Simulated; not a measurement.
# Te3Pt2: La on a Pt site

What does La on a Pt site do to the electrons of Te3Pt2 (C2/m host)? The defect is relaxed in a supercell and its densities are compared with the perfect crystal's.

Method: DFT PBE, scalar-relativistic, plane waves, PAW.

**1. Starting point**

It takes space group C2/m (No. 12, monoclinic). The conventional cell has a = 6.958 Å, b = 4.018 Å, c = 17.915 Å, α = 90.00°, β = 97.50°, γ = 90.00°. Around Te (site symmetry m) lie 3 Pt at 2.70 to 2.71 Å. Te (site symmetry m) has 3 Pt at 2.62 Å in its first shell of neighbours. Te (site symmetry m) is surrounded by 3 Pt at 2.69 Å. Pt (site symmetry m) has 6 Te at 2.69 to 2.71 Å in its first shell of neighbours. Pt (site symmetry m) is surrounded by 3 Te at 2.62 Å and 3 Pt at 2.75 Å.

Cell or atoms stand a little off a more symmetric structure (R-3m at a tolerance of 0.3 Å), so results at this geometry aren't those of that ideal crystal.

As a file:

```cif
data_structure
_symmetry_space_group_name_H-M 'C2/m'
_symmetry_Int_Tables_number 12
_cell_length_a 6.9579
_cell_length_b 4.0175
_cell_length_c 17.9152
_cell_angle_alpha 90.000
_cell_angle_beta 97.496
_cell_angle_gamma 90.000
_cell_volume 496.52
loop_
_atom_site_label
_atom_site_type_symbol
_atom_site_symmetry_multiplicity
_atom_site_Wyckoff_symbol
_atom_site_fract_x
_atom_site_fract_y
_atom_site_fract_z
_atom_site_occupancy
Te1 Te 4 i 0.24368 0.00000 0.73273 1
Te2 Te 4 i 0.46256 0.50000 0.89012 1
Te3 Te 4 i 0.35767 0.50000 0.57760 1
Pt1 Pt 4 i 0.55034 0.00000 0.65428 1
Pt2 Pt 4 i 0.84770 0.50000 0.04173 1
```

The runs take a perfect supercell of 40 atoms; the defect goes to fractional position (0.275, 0.275, 0.654).

**2. The perfect supercell**

input.yaml

```yaml
crystal:
  lattice:
    - [6.957918, -4.017536, 0.0]
    - [6.957918, 4.017536, 0.0]
    - [-2.337081, 0.0, 17.762142]
  atoms:
    - { symbol: Te, position: [0.12184, 0.12184, 0.732728] }
    - { symbol: Te, position: [0.12184, 0.62184, 0.732728] }
    - { symbol: Te, position: [0.62184, 0.12184, 0.732728] }
    - { symbol: Te, position: [0.62184, 0.62184, 0.732728] }
    - { symbol: Te, position: [0.481278, 0.481278, 0.890117] }
    - { symbol: Te, position: [0.481278, 0.981278, 0.890117] }
    - { symbol: Te, position: [0.981278, 0.481278, 0.890117] }
    - { symbol: Te, position: [0.981278, 0.981278, 0.890117] }
    - { symbol: Te, position: [0.428833, 0.428833, 0.577602] }
    - { symbol: Te, position: [0.428833, 0.928833, 0.577602] }
    - { symbol: Te, position: [0.928833, 0.428833, 0.577602] }
    - { symbol: Te, position: [0.928833, 0.928833, 0.577602] }
    - { symbol: Te, position: [0.37816, 0.37816, 0.267272] }
    - { symbol: Te, position: [0.37816, 0.87816, 0.267272] }
    - { symbol: Te, position: [0.87816, 0.37816, 0.267272] }
    - { symbol: Te, position: [0.87816, 0.87816, 0.267272] }
    - { symbol: Te, position: [0.018722, 0.018722, 0.109883] }
    - { symbol: Te, position: [0.018722, 0.518722, 0.109883] }
    - { symbol: Te, position: [0.518722, 0.018722, 0.109883] }
    - { symbol: Te, position: [0.518722, 0.518722, 0.109883] }
    - { symbol: Te, position: [0.071167, 0.071167, 0.422398] }
    - { symbol: Te, position: [0.071167, 0.571167, 0.422398] }
    - { symbol: Te, position: [0.571167, 0.071167, 0.422398] }
    - { symbol: Te, position: [0.571167, 0.571167, 0.422398] }
    - { symbol: Pt, position: [0.275172, 0.275172, 0.654279] }
    - { symbol: Pt, position: [0.275172, 0.775172, 0.654279] }
    - { symbol: Pt, position: [0.775172, 0.275172, 0.654279] }
    - { symbol: Pt, position: [0.775172, 0.775172, 0.654279] }
    - { symbol: Pt, position: [0.224828, 0.224828, 0.345721] }
    - { symbol: Pt, position: [0.224828, 0.724828, 0.345721] }
    - { symbol: Pt, position: [0.724828, 0.224828, 0.345721] }
    - { symbol: Pt, position: [0.724828, 0.724828, 0.345721] }
    - { symbol: Pt, position: [0.173852, 0.173852, 0.041732] }
    - { symbol: Pt, position: [0.173852, 0.673852, 0.041732] }
    - { symbol: Pt, position: [0.673852, 0.173852, 0.041732] }
    - { symbol: Pt, position: [0.673852, 0.673852, 0.041732] }
    - { symbol: Pt, position: [0.326148, 0.326148, 0.958268] }
    - { symbol: Pt, position: [0.326148, 0.826148, 0.958268] }
    - { symbol: Pt, position: [0.826148, 0.326148, 0.958268] }
    - { symbol: Pt, position: [0.826148, 0.826148, 0.958268] }
basis:
  ecutwfc: 420
  fft_grid_basis: typed
kpoints:
  mp_grid: { grid: [2, 2, 1] }
hamiltonian:
  xc: pbe
  pseudopotentials: { kind: paw }
scf:
  occupations: { method: gaussian, width: 0.05 }
output:
  forces: true
  stress: false
  eigenvalues: true
  bader: false
  write_density: true
  volumetric_format: npy
```

Command:

```sh
$ dft run input.yaml --threads 8 --pin off --max-ram 16384MiB --backend cpu --events-out ev --progress --plain --runs-dir out
```

The log of the run (excerpt; [...] marks lines left out):

```text
Warning: RAYON_NUM_THREADS=8 ignored (pool sized by the plan → 8); use --threads N
[...]
Pseudopotentials: kind: paw
Pseudopotential: Te, paw, valence charge 16, recommended cutoff 420 eV (normal), Te.paw
Pseudopotential: Pt, paw, valence charge 18, recommended cutoff 420 eV (normal), Pt.paw
Functional definition: PBE
[...]
Crystal: 40 atoms, lattice volume = 993.035 Å³
Basis set: ecut = 420 eV, 19463 PW (Γ), exchange–correlation on 108×108×240 points (8 copies of the dense FFT grid, shifted against one another)
Bands: 404, of which v1, the nominal top of the filled ones, is band 336 counted from 1 (335 counted from 0)
Symmetry: 16 space group operations
[...]
SCF converged after 10 iterations
Free energy (F): -367901.938116 eV
[...]
E sigma→0 (E₀):  -367901.916046 eV
Entropy (-TS):   -0.044140 eV (-1.103 meV/atom)
Fermi energy:    13.091723 eV
[...]
--- Forces (eV/Å), atoms counted from 1 ---
  atom   1  Te    -0.04556078     0.00000000     0.11271438
  atom   2  Te    -0.04556078    -0.00000000     0.11271438
  atom   3  Te    -0.04556078    -0.00000000     0.11271438
  atom   4  Te    -0.04556078    -0.00000000     0.11271438
  atom   5  Te     0.02786925    -0.00000000    -0.43379208
  atom   6  Te     0.02786925    -0.00000000    -0.43379208
  atom   7  Te     0.02786925     0.00000000    -0.43379208
  atom   8  Te     0.02786925     0.00000000    -0.43379208
[...]
--- Band table (eV) ---
[...]
```

Run time: 14 s. Hardware: 8 threads of Arm Neoverse V2, shared host; peak memory 4.9 GiB.

**3. Relaxing the defect cell**

Atoms within 3.2 Å of the site are nudged at random by about 0.03 Å, and the nearest get small starting moments, so that symmetry and spin can break.

input.yaml: that of step 2 with these lines changed.

```diff
@@ -6,5 +6,5 @@
   atoms:
-    - { symbol: Te, position: [0.12184, 0.12184, 0.732728] }
-    - { symbol: Te, position: [0.12184, 0.62184, 0.732728] }
-    - { symbol: Te, position: [0.62184, 0.12184, 0.732728] }
+    - { symbol: Te, position: [0.134646878, 0.1117766465, 0.7314284286], spin: 0.5 }
+    - { symbol: Te, position: [0.1132123398, 0.6286436104, 0.7329599282], spin: 0.5 }
+    - { symbol: Te, position: [0.6216634127, 0.1240589215, 0.7339505478], spin: 0.5 }
     - { symbol: Te, position: [0.62184, 0.62184, 0.732728] }
@@ -14,5 +14,5 @@
     - { symbol: Te, position: [0.981278, 0.981278, 0.890117] }
-    - { symbol: Te, position: [0.428833, 0.428833, 0.577602] }
-    - { symbol: Te, position: [0.428833, 0.928833, 0.577602] }
-    - { symbol: Te, position: [0.928833, 0.428833, 0.577602] }
+    - { symbol: Te, position: [0.4302911103, 0.4225544002, 0.5761353317], spin: 0.5 }
+    - { symbol: Te, position: [0.4234308684, 0.9368495692, 0.5763710513], spin: 0.5 }
+    - { symbol: Te, position: [0.9272449542, 0.4268526528, 0.5780740793], spin: 0.5 }
     - { symbol: Te, position: [0.928833, 0.928833, 0.577602] }
@@ -30,3 +30,3 @@
     - { symbol: Te, position: [0.571167, 0.571167, 0.422398] }
-    - { symbol: Pt, position: [0.275172, 0.275172, 0.654279] }
+    - { symbol: La, position: [0.2726334709, 0.2764904823, 0.6522025969], spin: 0.5 }
     - { symbol: Pt, position: [0.275172, 0.775172, 0.654279] }
@@ -46,2 +46,4 @@
     - { symbol: Pt, position: [0.826148, 0.826148, 0.958268] }
+magnetization:
+  spin_polarized: true
 basis:
@@ -59,5 +61,10 @@
   stress: false
-  eigenvalues: true
+  eigenvalues: false
   bader: false
-  write_density: true
+  write_density: false
   volumetric_format: npy
+  populations: true
+relax:
+  adjacent_minimum: "off"
+  max_steps: 30
+  f_tol: 0.05
```

Command:

```sh
$ dft run input.yaml --threads 8 --pin off --max-ram 16384MiB --backend cpu --events-out ev --progress --plain --runs-dir out
```

The log of the run:

```text
settings of this run that can trade accuracy for cost: output.eigenvalues: false. Do not mix this run's numbers with those of runs without the same settings; the input reference describes each key
Warning: RAYON_NUM_THREADS=8 ignored (pool sized by the plan → 8); use --threads N
La: projections on atomic orbitals take those of the free atom [Kr 4d10] 4f0 5s2 5p6 5d1 6s2, of charge +0.00 (hamiltonian.pseudopotentials.projection_atoms); the dataset's partial waves leave at most 1.9e-5 of an orbital's norm unspanned inside its sphere
Engine: dft, aarch64-unknown-linux-gnu
[... 2 set-up lines as earlier in the session ...]
Pseudopotential: La, paw, valence charge 11, recommended cutoff 420 eV (normal), La.paw
[... 2 set-up lines as earlier in the session ...]
  parameter kappa = 0.804
  parameter beta = 0.06672455060314922
  exchange = pbe_x(kappa = kappa, mu = beta*pi^2/3)
  correlation = pbe_c(beta = beta)
Crystal: 40 atoms, lattice volume = 993.035 Å³
Basis set: ecut = 420 eV, 19463 PW (Γ), exchange–correlation on 108×108×240 points (8 copies of the dense FFT grid, shifted against one another)
Bands: 402, of which v1, the nominal top of the filled ones, is band 333 counted from 1 (332 counted from 0)
Symmetry: 1 space group operations
Space group: P1 (ITA 1), of the structure as read, at distance tolerance 1.0e-4 Å
Magnetic group: BNS 1.1 (UNI 1), of the structure as read, at distance tolerance 1.0e-4 Å
k-points: 4
Non-local potential: Te, projectors of the file, l = 0: 2, l = 1: 2, l = 2: 2, l = 3: 2
Non-local potential: La, projectors of the file, l = 0: 3, l = 1: 2, l = 2: 2, l = 3: 3
Non-local potential: Pt, projectors of the file, l = 0: 3, l = 1: 2, l = 2: 2, l = 3: 1
PAW form: soft (Blöchl's): semilocal exchange-correlation on the pseudo side does not see the compensation charge
PAW one-centre angular grid: Te, 590 points (default); XC on 64 Gauss nodes
PAW one-centre angular grid: La, 590 points (default); XC on 64 Gauss nodes
PAW one-centre angular grid: Pt, 590 points (default); XC on 64 Gauss nodes
Initial density: superposition of atomic densities (chi_scale 0.1, normalization cell, long waves kept (reshape's long-wave potential 0.95 eV rms))
Starting moments: Σ|m| = 3.5 μB on 7 of 40 sites
Initial wavefunctions: pseudopotential atomic-orbital guess
Functional: x = pbe(κ = 0.804, μ = 0.2195149727645171), c = pbe(β = 0.06672455060314922)
SCF iter   1: F=—  HF=-361714.262433 eV  |F-HF|=—  |Δ(HF+E_count)|=         —  Δρ=1.58e-1 (↑1.55e-1 ↓1.58e-1)  dr2=3.55e3  dr2_m=1.21e-1  M=0.614 μB ∫|m|=1.058 μB  β_m=0.30  ethr=3.10e-3  ⟨swp⟩=6.1  Hψ=12033  notcnv=0  defer=101
Mixer restart at iter 1: flushing history
preconditioner: auto → Kerker (q_TF=auto, 2.552 Å⁻¹)  [metal: Δε(μ)=0.009 eV  Ē_g=7.951 eV  σ=0.050 eV  W_gap=0.10  n_scr=284 (ndim 8)  ℏωp=20.3 eV  f_vac=0.011  D(μ)=50.75/eV (n_scr^D=460)]
spin=Collinear: Kerker preconditioning applied to the charge; magnetization (m = ρ↑ − ρ↓) channel mixes plain (no charge-response kernel on spin).
SCF iter   2: F=—  HF=-361656.646126 eV  |F-HF|=—  |Δ(HF+E_count)|=    5.76e1  Δρ=4.01e-2 (↑4.01e-2 ↓3.94e-2)  dr2=2.04e2  dr2_m=5.76e-2  M=0.722 μB ∫|m|=0.870 μB  β_m=0.27  ethr=3.10e-3  ⟨swp⟩=4.0  Hψ=7564  notcnv=0  defer=482
SCF iter   3: F=—  HF=-361645.787755 eV  |F-HF|=—  |Δ(HF+E_count)|=    1.09e1  Δρ=3.11e-2 (↑3.11e-2 ↓3.07e-2)  dr2=1.54e2  dr2_m=3.89e-2  M=0.430 μB ∫|m|=0.677 μB  β_m=0.51  ethr=3.10e-3  ⟨swp⟩=3.0  Hψ=5026  notcnv=0  defer=466
SCF iter   4: F=—  HF=-361625.175343 eV  |F-HF|=—  |Δ(HF+E_count)|=    2.06e1  Δρ=7.54e-3 (↑7.06e-3 ↓7.54e-3)  dr2=5.92e1  dr2_m=2.73e-3  M=0.150 μB ∫|m|=0.241 μB  β_m=0.58  ethr=3.10e-3  ⟨swp⟩=6.2  Hψ=7268  notcnv=0  defer=466
[... 104 lines left out ...]
    - { symbol: Te, position: [0.9855211692272954, 0.9864003519698177, 0.8980387782785708] }
    - { symbol: Te, position: [0.4451665669046627, 0.44427188083621305, 0.5582823153864133] }
    - { symbol: Te, position: [0.436339159885189, 0.8920168736993875, 0.5683843616648079] }
    - { symbol: Te, position: [0.892267732889911, 0.43676016542358764, 0.5684310988265804] }
    - { symbol: Te, position: [0.9229464033805578, 0.9226759558399239, 0.5780579220057542] }
    - { symbol: Te, position: [0.37842794567686006, 0.3782084672732933, 0.2622090018967987] }
    - { symbol: Te, position: [0.37728174344370674, 0.8803159366269774, 0.2608277632117487] }
    - { symbol: Te, position: [0.8805000389035429, 0.37695227329723746, 0.26080362022759984] }
    - { symbol: Te, position: [0.8816350475069059, 0.8812450466192587, 0.2595597517606316] }
    - { symbol: Te, position: [0.018662195140460087, 0.019328600091466117, 0.11261667048583203] }
    - { symbol: Te, position: [0.02550086652404211, 0.5182827373512714, 0.11356738602972322] }
    - { symbol: Te, position: [0.5174650189825755, 0.02644225961777648, 0.11361478365818033] }
    - { symbol: Te, position: [0.5192556793025828, 0.519837557952246, 0.11425974294716636] }
    - { symbol: Te, position: [0.07013129463470104, 0.07023642284778168, 0.419035975858261] }
    - { symbol: Te, position: [0.06937231247748757, 0.5733404876926154, 0.41764618832181255] }
    - { symbol: Te, position: [0.5734235341916454, 0.06916878133542247, 0.41763457259210907] }
    - { symbol: Te, position: [0.574318916185261, 0.5741629228814581, 0.4128433274229918] }
    - { symbol: La, position: [0.2899478433027177, 0.2894045270304594, 0.6606202952309801] }
    - { symbol: Pt, position: [0.27000042640686117, 0.7659999606251805, 0.6558917348319169] }
    - { symbol: Pt, position: [0.7670875100382619, 0.2696972805015547, 0.6559233943980536] }
    - { symbol: Pt, position: [0.7701354928357235, 0.7706699636107225, 0.658237543090392] }
    - { symbol: Pt, position: [0.22491213029125323, 0.22478424557572763, 0.34110711760150964] }
    - { symbol: Pt, position: [0.22538217467531563, 0.7253224971770527, 0.33919528914824304] }
    - { symbol: Pt, position: [0.725425864089398, 0.22519644763022473, 0.33917099831585235] }
    - { symbol: Pt, position: [0.7269354600089042, 0.726685422137413, 0.33622088184894844] }
    - { symbol: Pt, position: [0.17462143337872832, 0.175272479501551, 0.0440959427312509] }
    - { symbol: Pt, position: [0.1768582037504019, 0.6728387430844904, 0.04253157385507271] }
    - { symbol: Pt, position: [0.6723388357162721, 0.17732087857046097, 0.04248187740625454] }
    - { symbol: Pt, position: [0.6763840078997586, 0.6769246244793642, 0.04610365646154131] }
    - { symbol: Pt, position: [0.3247510341541503, 0.32535428004109535, 0.9592548432168264] }
    - { symbol: Pt, position: [0.33481318659292725, 0.8216478040055086, 0.9629176700238956] }
    - { symbol: Pt, position: [0.8209985567278375, 0.3353142640625413, 0.962851273971433] }
    - { symbol: Pt, position: [0.8251720127388342, 0.8256905115069815, 0.9601610924407381] }
--- Löwdin populations: 40 sites ---
  site symbol       q [e]    m [muB]
     0     Te     16.0311    -0.0000
     1     Te     15.9819    -0.0000
     2     Te     15.9803    -0.0000
     3     Te     15.9905     0.0000
     4     Te     15.9549     0.0000
     5     Te     15.9527    -0.0000
     6     Te     15.9528    -0.0000
     7     Te     15.7006    -0.0000
     8     Te     16.0021    -0.0000
     9     Te     16.0277     0.0000
    10     Te     16.0273     0.0000
    11     Te     16.0044    -0.0000
    12     Te     15.9651     0.0000
    13     Te     15.9810     0.0000
    14     Te     15.9811     0.0000
    15     Te     16.0236     0.0000
    16     Te     15.8827     0.0000
    17     Te     15.8985    -0.0000
    18     Te     15.9001    -0.0000
    19     Te     15.9063    -0.0000
    20     Te     15.9978    -0.0000
    21     Te     16.0113    -0.0000
    22     Te     16.0111    -0.0000
    23     Te     15.8518    -0.0000
    24     La     10.9701    -0.0000
    25     Pt     17.7455    -0.0000
    26     Pt     17.7456    -0.0000
    27     Pt     17.7551     0.0000
    28     Pt     17.7726     0.0000
    29     Pt     17.7769    -0.0000
    30     Pt     17.7769    -0.0000
    31     Pt     17.7813    -0.0000
    32     Pt     17.8780    -0.0000
    33     Pt     17.8910    -0.0000
    34     Pt     17.8909    -0.0000
    35     Pt     17.9167    -0.0000
    36     Pt     17.9009    -0.0000
    37     Pt     17.9145    -0.0000
    38     Pt     17.9137    -0.0000
    39     Pt     17.9056    -0.0000
  spilling = 0.005185 (of n_electrons = 665.000000)
settings of this run that can trade accuracy for cost: output.eigenvalues: false. Do not mix this run's numbers with those of runs without the same settings; the input reference describes each key
```

Run time: 8 min. Hardware: 8 threads of Arm Neoverse V2, shared host; peak memory 11 GiB.

| step | energy from step 1 (eV) | largest force component (eV/Å) |
| --- | --- | --- |
| 1 | 0.000 | 4.526 |
| 2 | -4.222 | 2.029 |
| 3 | -5.704 | 0.379 |
| 4 | -5.776 | 0.255 |
| 5 | -5.715 | 0.621 |
| 6 | -5.881 | 0.095 |
| 7 | -5.886 | 0.067 |
| 8 | -5.888 | 0.029 |

[end of part 1 of 3]
